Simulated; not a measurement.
# Taking charge from the 2p level of Ne⁴⁺ in fractions

Aim: follow energy and eigenvalue as charge leaves the 2p level of Ne⁴⁺ bit by bit, and test Janak's theorem, Slater's transition state and the straight-line condition.

Method: scalar-relativistic Kohn-Sham, LDA (Slater exchange, Perdew-Wang correlation), spin-polarised, spherical densities, point nucleus. Code: a radial shooting solver on a logarithmic mesh, Libxc functionals.

## Step 1: What is computed

| Quantity | Value |
| --- | --- |
| element | neon (Z = 10) |
| charge | +4 |
| electrons | 6 |
| configuration | [He] 2s2 2p(up 2, down 0) |

A shell typed twice in an input gives spin up, then spin down.

## Step 2: Start: [He] 2s2 2p(up 2, down 0)

Input:

```text
Z 10
configuration [He] 2s2 2p2 2p0
relativity scalar-relativistic
functional lda,pw
spin polarised
nucleus point
c 137.035999084
```

## Step 3: 0.125 electron removed from 2p

Input:

```text
Z 10
configuration [He] 2s2 2p1.875 2p0
relativity scalar-relativistic
functional lda,pw
spin polarised
nucleus point
c 137.035999084
```

## Step 4: 0.25 electron removed from 2p

Input:

```text
Z 10
configuration [He] 2s2 2p1.75 2p0
relativity scalar-relativistic
functional lda,pw
spin polarised
nucleus point
c 137.035999084
```

## Step 5: 0.375 electron removed from 2p

Input:

```text
Z 10
configuration [He] 2s2 2p1.625 2p0
relativity scalar-relativistic
functional lda,pw
spin polarised
nucleus point
c 137.035999084
```

## Step 6: 0.5 electron removed from 2p

Input:

```text
Z 10
configuration [He] 2s2 2p1.5 2p0
relativity scalar-relativistic
functional lda,pw
spin polarised
nucleus point
c 137.035999084
```

## Step 7: 0.625 electron removed from 2p

Input:

```text
Z 10
configuration [He] 2s2 2p1.375 2p0
relativity scalar-relativistic
functional lda,pw
spin polarised
nucleus point
c 137.035999084
```

## Step 8: 0.75 electron removed from 2p

Input:

```text
Z 10
configuration [He] 2s2 2p1.25 2p0
relativity scalar-relativistic
functional lda,pw
spin polarised
nucleus point
c 137.035999084
```

## Step 9: 0.875 electron removed from 2p

Input:

```text
Z 10
configuration [He] 2s2 2p1.125 2p0
relativity scalar-relativistic
functional lda,pw
spin polarised
nucleus point
c 137.035999084
```

## Step 10: 1 electron removed from 2p

Input:

```text
Z 10
configuration [He] 2s2 2p1 2p0
relativity scalar-relativistic
functional lda,pw
spin polarised
nucleus point
c 137.035999084
```

Q: Predict the outcome of this session. Wanted: for each run, removed; E − E(0); eigenvalue; E minus straight line.

**Answer**, as computed:

| removed (e) | E − E(0) (eV) | eigenvalue (eV) | E minus straight line (eV) |
| --- | --- | --- | --- |
| 0 | 0.000 | -111.97 | 0.000 |
| 0.125 | 14.226 | -115.66 | -1.650 |
| 0.25 | 28.916 | -119.39 | -2.836 |
| 0.375 | 44.074 | -123.15 | -3.554 |
| 0.5 | 59.704 | -126.94 | -3.801 |
| 0.625 | 75.809 | -130.75 | -3.573 |
| 0.75 | 92.392 | -134.60 | -2.865 |
| 0.875 | 109.46 | -138.47 | -1.675 |
| 1 | 127.01 | -142.37 | 0.000 |

What this shows: Removing the whole electron costs 127.01 eV, against 111.97 eV from minus the starting eigenvalue. Slater's transition state, half an electron removed, gives 126.94 eV. The trapezoid integral of minus the eigenvalue gives 127.02 eV over the range, against 127.01 eV from the energies (Janak's theorem; approximate here, since the scalar-relativistic density holds large components alone). The eigenvalue moves by 30.4 eV per electron. E bends below the straight line by 3.80 eV at 0.5 electron removed: the delocalisation error of the functional. NIST lists 126.25 eV (measured) for the ionisation energy of Ne⁴⁺.

**Sources of the measured values.**

From NIST: ionisation energy of Ne⁴⁺ 126.247 eV.

Time and hardware: 9 timed runs behind this needed 0.09 s of wall time each, on one thread (processor not recorded).
